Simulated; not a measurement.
# NbCo2: a scan of the volume, part 2 of 3

Aim, for NbCo2: follow energy and moments against volume.

DFT PBE, scalar-relativistic, plane waves, PAW.

### Step 7. V/V0 = 1.04, start: ferromagnetic

Input file input.yaml:

```yaml
crystal:
  lattice:
    - [0.0, 3.4315709007, 3.4315709007]
    - [3.4315709007, 0.0, 3.4315709007]
    - [3.4315709007, 3.4315709007, 0.0]
  atoms:
    - { symbol: Nb, position: [0.5, 0.5, 0.5] }
    - { symbol: Nb, position: [0.75, 0.75, 0.75] }
    - { symbol: Co, position: [0.125, 0.125, 0.125], spin: 3.0 }
    - { symbol: Co, position: [0.625, 0.125, 0.125], spin: 3.0 }
    - { symbol: Co, position: [0.125, 0.125, 0.625], spin: 3.0 }
    - { symbol: Co, position: [0.125, 0.625, 0.125], spin: 3.0 }
basis:
  ecutwfc: 420
kpoints:
  mp_grid: { grid: [10, 10, 10] }
hamiltonian:
  xc: pbe
scf:
  occupations: { method: gaussian, width: 0.1 }
  lower_state_search: "off"
output:
  forces: true
  stress: true
  eigenvalues: true
  populations: true
magnetization:
  spin_polarized: true
```

The program printed:

```text
Warning: RAYON_NUM_THREADS=2 ignored (pool sized by the plan → 2); use --threads N
Engine: dft, x86_64-unknown-linux-gnu
Pseudopotentials: kind: paw
Pseudopotential: Nb, paw, valence charge 13, recommended cutoff 420 eV (normal), Nb.paw
Pseudopotential: Co, paw, valence charge 17, recommended cutoff 420 eV (normal), Co.paw
Functional definition: PBE
  parameter kappa = 0.804
  parameter beta = 0.06672455060314922
  exchange = pbe_x(kappa = kappa, mu = beta*pi^2/3)
  correlation = pbe_c(beta = beta)
Crystal: 6 atoms, lattice volume = 80.818 Å³
Basis set: ecut = 420 eV, 1591 PW (Γ), exchange–correlation on 72×72×72 points (8 copies of the dense FFT grid, shifted against one another)
Bands: 64, of which v1, the nominal top of the filled ones, is band 47 counted from 1 (46 counted from 0)
Symmetry: 48 space group operations
Space group: Fd-3m (ITA 227), of the structure as read, at distance tolerance 4.3e-5 Å
Magnetic group: BNS 227.128 (UNI 1630), of the structure as read, at distance tolerance 4.3e-5 Å
k-points: 47 of 1000
Non-local potential: Nb, projectors of the file, l = 0: 3, l = 1: 2, l = 2: 2, l = 3: 1
Non-local potential: Co, projectors of the file, l = 0: 3, l = 1: 2, l = 2: 3, l = 3: 1
PAW form: soft (Blöchl's): semilocal exchange-correlation on the pseudo side does not see the compensation charge
PAW one-centre angular grid: Nb, 590 points (default); XC on 64 Gauss nodes
PAW one-centre angular grid: Co, 590 points (default); XC on 64 Gauss nodes
Initial density: superposition of atomic densities (chi_scale 0.1, normalization cell)
Starting moments: Σ|m| = 12 μB on 4 of 6 sites
Initial wavefunctions: pseudopotential atomic-orbital guess
Functional: x = pbe(κ = 0.804, μ = 0.2195149727645171), c = pbe(β = 0.06672455060314922)
SCF iter   1: F=—  HF=-29615.955374 eV  |F-HF|=—  |Δ(HF+E_count)|=         —  Δρ=2.83e-1 (↑1.16e-1 ↓2.83e-1)  dr2=7.45e1  dr2_m=2.54e1  M=3.228 μB ∫|m|=4.710 μB  β_m=0.30  ethr=3.10e-3  ⟨swp⟩=5.6  Hψ=18328  notcnv=0  defer=49
preconditioner: auto → Kerker (q_TF=auto, 2.798 Å⁻¹)  [metal: Δε(μ)=0.023 eV  Ē_g=13.207 eV  σ=0.100 eV  W_gap=0.13  n_scr=26 (ndim 8)  ℏωp=31.5 eV  f_vac=0.000  D(μ)=4.54/eV (n_scr^D=58)]
spin=Collinear: Kerker preconditioning applied to the charge; magnetization (m = ρ↑ − ρ↓) channel mixes plain (no charge-response kernel on spin).
SCF iter   2: F=—  HF=-29611.556794 eV  |F-HF|=—  |Δ(HF+E_count)|=    4.40e0  Δρ=1.73e-1 (↑1.73e-1 ↓4.40e-2)  dr2=1.63e1  dr2_m=4.87e0  M=7.638 μB ∫|m|=8.319 μB  β_m=0.30  ethr=3.10e-3  ⟨swp⟩=3.0  Hψ=13072  notcnv=0  defer=649
SCF iter   3: F=—  HF=-29609.608149 eV  |F-HF|=—  |Δ(HF+E_count)|=    1.95e0  Δρ=1.25e-1 (↑1.18e-1 ↓1.25e-1)  dr2=7.60e0  dr2_m=1.02e1  M=5.806 μB ∫|m|=7.226 μB  β_m=0.30  ethr=3.10e-3  ⟨swp⟩=2.8  Hψ=10677  notcnv=0  defer=614
SCF iter   4: F=—  HF=-29608.919603 eV  |F-HF|=—  |Δ(HF+E_count)|=   6.89e-1  Δρ=8.56e-2 (↑8.56e-2 ↓4.24e-2)  dr2=5.12e0  dr2_m=2.76e0  M=8.466 μB ∫|m|=9.145 μB  β_m=0.30  ethr=3.10e-3  ⟨swp⟩=2.9  Hψ=10073  notcnv=0  defer=619
SCF iter   5: F=—  HF=-29608.536810 eV  |F-HF|=—  |Δ(HF+E_count)|=   3.83e-1  Δρ=9.21e-2 (↑9.21e-2 ↓8.32e-2)  dr2=1.23e-1  dr2_m=5.66e0  M=7.386 μB ∫|m|=8.277 μB  β_m=0.30  ethr=3.10e-3  ⟨swp⟩=2.0  Hψ=7809  notcnv=0  defer=582
SCF iter   6: F=—  HF=-29608.938267 eV  |F-HF|=—  |Δ(HF+E_count)|=   4.01e-1  Δρ=8.86e-2 (↑6.60e-2 ↓8.86e-2)  dr2=3.21e-1  dr2_m=4.42e0  M=6.778 μB ∫|m|=7.707 μB  β_m=0.30  ethr=1.31e-4  ⟨swp⟩=2.1  Hψ=9186  notcnv=0  defer=582
Mixer restart at iter 6: flushing history
spin-set hold released at iteration 6 (the charge has settled, or the pull on large starting moments outlasts its swing): the magnetisation degrees of freedom join the quasi-Newton model from the next iteration; the mixer history was flushed
SCF iter   7: F=—  HF=-29609.226345 eV  |F-HF|=—  |Δ(HF+E_count)|=   2.88e-1  Δρ=6.25e-2 (↑6.07e-2 ↓6.25e-2)  dr2=6.92e-3  dr2_m=2.81e0  M=6.567 μB ∫|m|=7.493 μB  β_m=0.65  ethr=1.31e-4  ⟨swp⟩=2.2  Hψ=8678  notcnv=0  defer=582
SCF iter   8: F=—  HF=-29611.317966 eV  |F-HF|=—  |Δ(HF+E_count)|=    2.09e0  Δρ=1.72e-1 (↑3.56e-2 ↓1.72e-1)  dr2=2.95e1  dr2_m=4.49e0  M=3.053 μB ∫|m|=4.426 μB  β_m=0.65  ethr=7.36e-6  ⟨swp⟩=3.1  Hψ=14367  notcnv=0  defer=586
SCF iter   9: F=—  HF=-29609.981601 eV  |F-HF|=—  |Δ(HF+E_count)|=    1.34e0  Δρ=2.56e-2 (↑2.56e-2 ↓2.45e-2)  dr2=1.69e0  dr2_m=8.30e-3  M=4.327 μB ∫|m|=4.967 μB  β_m=0.64  ethr=7.36e-6  ⟨swp⟩=4.0  Hψ=17803  notcnv=0  defer=586
SCF iter  10: F=—  HF=-29609.982399 eV  |F-HF|=—  |Δ(HF+E_count)|=   7.99e-4  Δρ=1.76e-2 (↑1.76e-2 ↓1.49e-2)  dr2=7.41e-1  dr2_m=4.71e-3  M=3.524 μB ∫|m|=4.040 μB  β_m=0.80  ethr=7.36e-6  ⟨swp⟩=2.1  Hψ=11301  notcnv=0  defer=586
SCF iter  11: F=—  HF=-29609.988684 eV  |F-HF|=—  |Δ(HF+E_count)|=   6.29e-3  Δρ=2.89e-3 (↑2.00e-3 ↓2.89e-3)  dr2=5.10e-3  dr2_m=2.16e-3  M=2.049 μB ∫|m|=2.339 μB  β_m=0.91  ethr=7.36e-6  ⟨swp⟩=2.5  Hψ=11131  notcnv=0  defer=586
SCF iter  12: F=—  HF=-29609.993444 eV  |F-HF|=—  |Δ(HF+E_count)|=   4.76e-3  Δρ=4.61e-3 (↑1.32e-3 ↓4.61e-3)  dr2=2.11e-2  dr2_m=3.47e-3  M=2.007 μB ∫|m|=2.301 μB  β_m=0.95  ethr=5.43e-6  ⟨swp⟩=2.1  Hψ=8426  notcnv=0  defer=552  recentre
SCF iter  13: F=—  HF=-29609.994555 eV  |F-HF|=—  |Δ(HF+E_count)|=   1.11e-3  Δρ=1.50e-3 (↑7.31e-4 ↓1.50e-3)  dr2=9.35e-4  dr2_m=5.97e-4  M=1.862 μB ∫|m|=2.151 μB  β_m=0.87  ethr=5.43e-6  ⟨swp⟩=2.0  Hψ=7485  notcnv=0  defer=552
SCF iter  14: F=—  HF=-29609.995013 eV  |F-HF|=—  |Δ(HF+E_count)|=   4.58e-4  Δρ=9.54e-4 (↑9.54e-4 ↓5.23e-4)  dr2=1.56e-3  dr2_m=1.11e-4  M=1.795 μB ∫|m|=2.094 μB  β_m=0.93  ethr=9.95e-7  ⟨swp⟩=2.0  Hψ=7544  notcnv=0  defer=552
SCF iter  15: F=—  HF=-29609.995388 eV  |F-HF|=—  |Δ(HF+E_count)|=   3.75e-4  Δρ=8.30e-4 (↑5.52e-4 ↓8.30e-4)  dr2=1.39e-3  dr2_m=1.78e-5  M=1.652 μB ∫|m|=1.979 μB  β_m=0.77  ethr=9.95e-7  ⟨swp⟩=2.0  Hψ=7598  notcnv=0  defer=552
SCF iter  16: F=—  HF=-29609.995311 eV  |F-HF|=—  |Δ(HF+E_count)|=   7.64e-5  Δρ=4.55e-4 (↑4.55e-4 ↓2.65e-4)  dr2=3.54e-4  dr2_m=9.72e-6  M=1.570 μB ∫|m|=1.921 μB  β_m=0.72  ethr=9.95e-7  ⟨swp⟩=1.5  Hψ=6495  notcnv=0  defer=552
SCF iter  17: F=—  HF=-29609.995319 eV  |F-HF|=—  |Δ(HF+E_count)|=   7.27e-6  Δρ=1.38e-4 (↑1.38e-4 ↓8.42e-5)  dr2=3.66e-5  dr2_m=1.51e-6  M=1.609 μB ∫|m|=1.959 μB  β_m=0.86  ethr=3.76e-7  ⟨swp⟩=1.6  Hψ=6336  notcnv=0  defer=552
SCF iter  18: F=—  HF=-29609.995341 eV  |F-HF|=—  |Δ(HF+E_count)|=   2.24e-5  Δρ=2.58e-5 (↑2.54e-5 ↓2.58e-5)  dr2=1.72e-8  dr2_m=4.70e-7  M=1.616 μB ∫|m|=1.970 μB  β_m=0.93  ethr=3.89e-8  ⟨swp⟩=1.5  Hψ=6014  notcnv=0  defer=554
SCF iter  19: F=—  HF=-29609.995342 eV  |F-HF|=—  |Δ(HF+E_count)|=   1.22e-6  Δρ=1.15e-5 (↑1.15e-5 ↓5.72e-6)  dr2=1.68e-7  dr2_m=2.37e-8  M=1.614 μB ∫|m|=1.974 μB  β_m=0.97  ethr=1.83e-11  ⟨swp⟩=10.7  Hψ=26179  notcnv=0
iter 20 met the thresholds in force, and the SCF goes on: an eigenvalue changes by 0.56 meV, over its tolerance of 0.50 meV (output.eigenvalues, Limitations)
SCF iter  20: F=-29609.995342 eV  HF=-29609.995342 eV  |F-HF|=3.70e-8  |Δ(HF+E_count)|=   6.44e-8  Δρ=3.82e-6 (↑3.17e-6 ↓3.82e-6)  dr2=4.03e-8  dr2_m=6.27e-10  M=1.614 μB ∫|m|=1.975 μB  β_m=0.98  ethr=1.83e-11  ⟨swp⟩=1.9  Hψ=18222  notcnv=0
SCF iter  21: F=-29609.995342 eV  HF=-29609.995342 eV  |F-HF|=1.06e-9  |Δ(HF+E_count)|=  4.58e-10  Δρ=1.00e-6 (↑3.78e-7 ↓1.00e-6)  dr2=1.28e-9  dr2_m=1.44e-10  M=1.614 μB ∫|m|=1.976 μB  ethr=1.83e-11  ⟨swp⟩=1.9  Hψ=13388  notcnv=0
SCF 1 converged in 21 iterations: F = -29609.995342 eV  dr2 = 1.28e-9
SCF converged after 21 iterations
an eigenvalue changed by more than its tolerance at an iteration that met the thresholds in force, so the SCF went on 1 time: the last check found none over its tolerance
Magnetization: 1.6140 μB (47.8070 up, 46.1930 down)
Absolute magnetization: 1.9758 μB (∫|ρ↑−ρ↓|, with the PAW one-centre terms)
Spin contamination: 0.0702 ħ² per cell (⟨S²⟩ above its minimum at these occupations)
Per-site moments (μB) at R_I (Å): [(-0.05038052474328615, 1.173689665409645), (-0.050380524743285936, 1.173689665409645), (0.4459275957784577, 1.0009259097780518), (0.44592759577845825, 1.0009259097780518), (0.44592759577845803, 1.0009259097780518), (0.4459275957784577, 1.0009259097780518)]
Free energy (F): -29609.995342 eV
Harris-Foulkes:  -29609.995342 eV  (|F-HF|=1.06e-9)
Internal energy: -29609.943864 eV  (E = F + TS)
E sigma→0 (E₀):  -29609.969603 eV
Entropy (-TS):   -0.051479 eV (-8.580 meV/atom)
Fermi energy:    18.075991 eV
--- Per-component energies (eV) ---
  E_band       = -1156.317595
  E_kinetic    = 2601.341818
  E_local      = -14373.013699  (includes V_loc(G=0)·N_el)
  E_nonlocal   = 2042.187963
  E_hartree    = 5989.418803
  E_xc         = -987.349309
  E_vxc        = -1246.910051  (∫ρ·V_xc dr)
  E_paw        = -12199.858648  (= ΣΔE_a)
  E_vpaw       = -2158.765919  (= ΣTr[D̂ρ^β])
  E_aug_tail   = 0.000368  (compensation charges beyond the density's cutoff)
  E_ewald      = -12682.671159
  E_smearing   = -0.051479  (= −TS)
  E_closure    = -0.000000  (closes the sum)
  Σ components = -29609.995342   (vs F -29609.995342, Δ=0.00e0)
--- Forces (eV/Å), atoms counted from 1 ---
  atom   1  Nb     0.00000000     0.00000000     0.00000000
  atom   2  Nb    -0.00000000     0.00000000    -0.00000000
  atom   3  Co     0.00000000    -0.00000000    -0.00000000
  atom   4  Co     0.00000000    -0.00000000    -0.00000000
  atom   5  Co     0.00000000    -0.00000000    -0.00000000
  atom   6  Co     0.00000000     0.00000000     0.00000000
  max |Σ_I F_I| component: 7.52e-18 eV/Å
--- Stress (GPa, compression-positive) ---
      -11.670397      -0.000000       0.000000
        0.000000     -11.670397       0.000000
        0.000000      -0.000000     -11.670397
  P = ⅓ Tr σ = -11.6704 GPa (-116.704 kbar)
--- Band table (eV; the first three rows and the last of 94) ---
  k-point 0 ↑: bands = ["-77.1614", "-77.1113", "-77.1113", "-77.1113", "-40.7093", "-40.4864", "-40.4864", "-40.4864", "-40.3955", "-40.3955", "-40.2993", "-40.2993", "-40.2993", "-40.2748", "-40.2748", "-40.2748", "-37.0524", "-36.9192", "-13.2009", "-13.2009", "-13.2009", "-12.8680", "-12.8680", "-12.8680", "10.1402", "13.5823", "14.0434", "14.0434", "14.0434", "15.0876", "15.0876", "15.0876", "15.2949", "15.2949", "15.8698", "15.8698", "16.9086", "16.9086", "16.9086", "17.0184", "17.0184", "17.0184", "17.1248", "17.1248", "17.2163", "17.2163", "17.2163", "18.4619", "18.4619", "18.4619", "18.6784", "18.6784", "18.6784", "19.1078", "21.1300", "21.1300", "25.1338", "25.1338", "25.1338", "25.4883", "26.2629", "26.2629", "26.2629", "27.6280"]
  k-point 1 ↑: bands = ["-77.1605", "-77.1122", "-77.1113", "-77.1113", "-40.7038", "-40.4861", "-40.4841", "-40.4841", "-40.3942", "-40.3942", "-40.3054", "-40.3003", "-40.3003", "-40.2773", "-40.2773", "-40.2748", "-37.0498", "-36.9217", "-13.2044", "-13.2044", "-13.1997", "-12.8701", "-12.8644", "-12.8644", "10.2568", "13.6171", "14.0398", "14.0398", "14.0773", "14.9894", "15.0795", "15.0795", "15.3148", "15.3148", "15.9320", "15.9320", "16.7226", "16.7827", "16.7827", "16.9596", "16.9596", "17.0315", "17.1591", "17.1591", "17.2110", "17.3470", "17.3470", "18.1739", "18.4619", "18.4652", "18.4652", "18.6685", "18.6685", "19.6207", "21.0847", "21.0847", "24.2774", "24.9604", "24.9604", "25.7171", "26.3708", "26.3708", "26.6972", "27.3044"]
  k-point 2 ↑: bands = ["-77.1579", "-77.1148", "-77.1113", "-77.1113", "-40.6885", "-40.4852", "-40.4780", "-40.4780", "-40.3902", "-40.3902", "-40.3224", "-40.3048", "-40.3048", "-40.2831", "-40.2831", "-40.2748", "-37.0424", "-36.9286", "-13.2133", "-13.2133", "-13.1975", "-12.8746", "-12.8551", "-12.8551", "10.5957", "13.6733", "14.0400", "14.0400", "14.1826", "14.7418", "15.0969", "15.0969", "15.3688", "15.3688", "15.9990", "15.9990", "16.3264", "16.5039", "16.5039", "16.9609", "17.0181", "17.0181", "17.1969", "17.1969", "17.1972", "17.5545", "17.5545", "17.6040", "18.3366", "18.3366", "18.4618", "18.7549", "18.7549", "20.2585", "20.9879", "20.9879", "22.9558", "24.4630", "24.4630", "26.1223", "26.5685", "26.5685", "27.0280", "27.0280"]
  k-point 46 ↓: bands = ["-76.6062", "-76.6062", "-76.5808", "-76.5808", "-40.0286", "-40.0286", "-39.9058", "-39.9058", "-39.8660", "-39.8660", "-39.8476", "-39.8476", "-39.8040", "-39.8040", "-39.7863", "-39.7863", "-37.0164", "-37.0164", "-13.3110", "-13.3110", "-13.0737", "-13.0737", "-12.8331", "-12.8331", "13.0895", "13.0895", "14.2122", "14.2122", "15.0398", "15.0398", "15.3549", "15.3549", "15.6655", "15.6655", "15.7739", "15.7739", "16.2885", "16.2885", "16.4265", "16.4265", "16.6368", "16.6368", "17.3343", "17.3343", "17.9704", "17.9704", "18.3032", "18.3032", "18.7355", "18.7355", "19.1549", "19.1549", "20.2308", "20.2308", "20.5905", "20.5905", "20.7425", "20.7425", "24.5929", "24.5929", "27.7699", "27.7699", "29.3070", "29.3070"]
--- Löwdin populations: 6 sites ---
  site symbol       q [e]    m [muB]
     0     Nb     13.1373    -0.0569
     1     Nb     13.1373    -0.0569
     2     Co     16.6909     0.4405
     3     Co     16.6909     0.4405
     4     Co     16.6909     0.4405
     5     Co     16.6909     0.4405
  spilling = 0.010233 (of n_electrons = 94.000000)
```

It took 13 s on 2 threads of an x86-64 CPU, shared host; peak memory 0.69 GiB.

Result: -4934.9949 eV/atom at zero smearing, pressure -11.67 GPa and no gap on the mesh. Site moments in spheres: Nb -0.05 (×2), Co +0.45 (×4) μB; cell moment 1.61 μB.

(Continued in part 3 of 3.)
